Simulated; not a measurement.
# GeH₂ (triplet): trial inputs and their diagnosis at scale of all distances = 1.723

2 inputs are run for GeH₂ (triplet) as typed; the log has to tell whether the result can be used and what must change.

The runs use an electronic-structure code, Gaussian basis; the settings change from run to run.

10 further runs of the same task are left out: 8 that didn't finish, 2 set aside as unsound or not needed.

**1. The geometry**

The geometry derives from a PBE0/def2-TZVP stationary point (not a proven minimum). All distances are scaled together. No spin-orbit coupling is included. 

3 atoms, charge 0, spin multiplicity 3.

Atoms are counted from 1 here; the program's logs count them from 0.

No contacts short enough for the rule that draws bonds.

Geometry (Å):

```
atom   x (Å)    y (Å)    z (Å)
 Ge1  0.0000  -0.0358   0.0000
  H2  0.0000   1.2906  -2.2992
  H3  0.0000   1.2906   2.2992
```

**2. Input 1**

The input, in.yaml:

```yaml
crystal:
  periodic: [false, false, false]
  atoms:
    - {symbol: Ge, position_ang: [0.000000, -0.035816, 0.000000]}
    - {symbol: H, position_ang: [0.000000, 1.290582, -2.299173]}
    - {symbol: H, position_ang: [0.000000, 1.290582, 2.299173]}
basis:
  gaussian: {orbitals: cc-pVDZ}
correlation: {active_space: {window: {electrons: 4, orbitals: 4}}}
magnetization: {spin_polarized: true, initial_magnetization: 2}
```

Run with:

```sh
dft run in.yaml --threads 1 --pin off --events-out ev --progress --plain --max-ram 2393MiB
```

Log:

```text
Error: invalid value for `correlation.active_space`: it starts from restricted Hartree–Fock orbitals; set hamiltonian.xc: hf without magnetization.spin_polarized
```

It took 0.03 s on 1 thread of Arm Neoverse V1, shared host.

Diagnosis: The run was refused. An active space is asked on unrestricted orbitals. Fix: drop spin_polarized: true.

**3. Input 2**

The input, in.yaml:

```yaml
crystal:
  periodic: [false, false, false]
  atoms:
    - {symbol: Ge, position_ang: [0.000000, -0.035816, 0.000000]}
    - {symbol: H, position_ang: [0.000000, 1.290582, -2.299173]}
    - {symbol: H, position_ang: [0.000000, 1.290582, 2.299173]}
basis:
  gaussian: {orbitals: cc-pVDZ}
magnetization: {spin_polarized: false, initial_magnetization: 2}
correlation: {active_space: {window: {electrons: 8, orbitals: 2}}}
```

The command is unchanged.

Log:

```text
Functional definition: HF
  name "HF"
  cite "Fock, Z. Phys. 61, 126 (1930) doi:10.1007/BF01340294"
  parent pbe
  exchange = exact_x
  correlation = 0
417 factors; integrals over basis functions are off by at most 8.3e-4 eV
mean field evaluation 1: about -56496.7312 eV, gradient 6.1e0 eV
mean field evaluation 2: about -56496.7327 eV, gradient 6.1e0 eV
mean field evaluation 4: about -56497.1427 eV, gradient 5.2e-1 eV
mean field evaluation 8: about -56497.1486 eV, gradient 4.6e-2 eV
mean field evaluation 16: about -56497.1486 eV, gradient 1.0e-5 eV
mean field evaluation 32: about -56497.1486 eV, gradient 8.2e-5 eV
mean field evaluation 64: about -56497.0038 eV, gradient 4.3e-1 eV
mean field evaluation 96: about -56497.9996 eV, gradient 1.4e-1 eV
mean field evaluation 128: about -56497.9836 eV, gradient 1.6e0 eV
mean field -56498.00021264 eV, -2076.2632120946 hartree, gradient 1.3e-6 eV, S^2 2.000000; 18 other end points of the search recorded, 0 dependent functions left out
reference -56498.00021264 eV, -2076.2632120946 hartree; 18, 16 occupied and 19, 21 virtual orbitals, 417 factors
Error: 8 electrons in 2 orbitals form no window around the highest filled level of the reference
```

Run time: 1.6 s. Hardware: 1 thread of Arm Neoverse V1, shared host.

**Diagnosis.** The run stopped with an error. The active window can't be built from these electrons and orbitals. Cure: choose counts that fit the spin, the electrons and the basis.

**4. How the runs ended**

```
input                level                ended                                                               cause    time
    1  CASSCF(4,4)/cc-pVDZ              refused                   an active space is asked on unrestricted orbitals  0.03 s
    2  CASSCF(8,2)/cc-pVDZ  stopped by an error  the active window can't be built from these electrons and orbitals   1.6 s
```

1 refused, 1 stopped by an error.
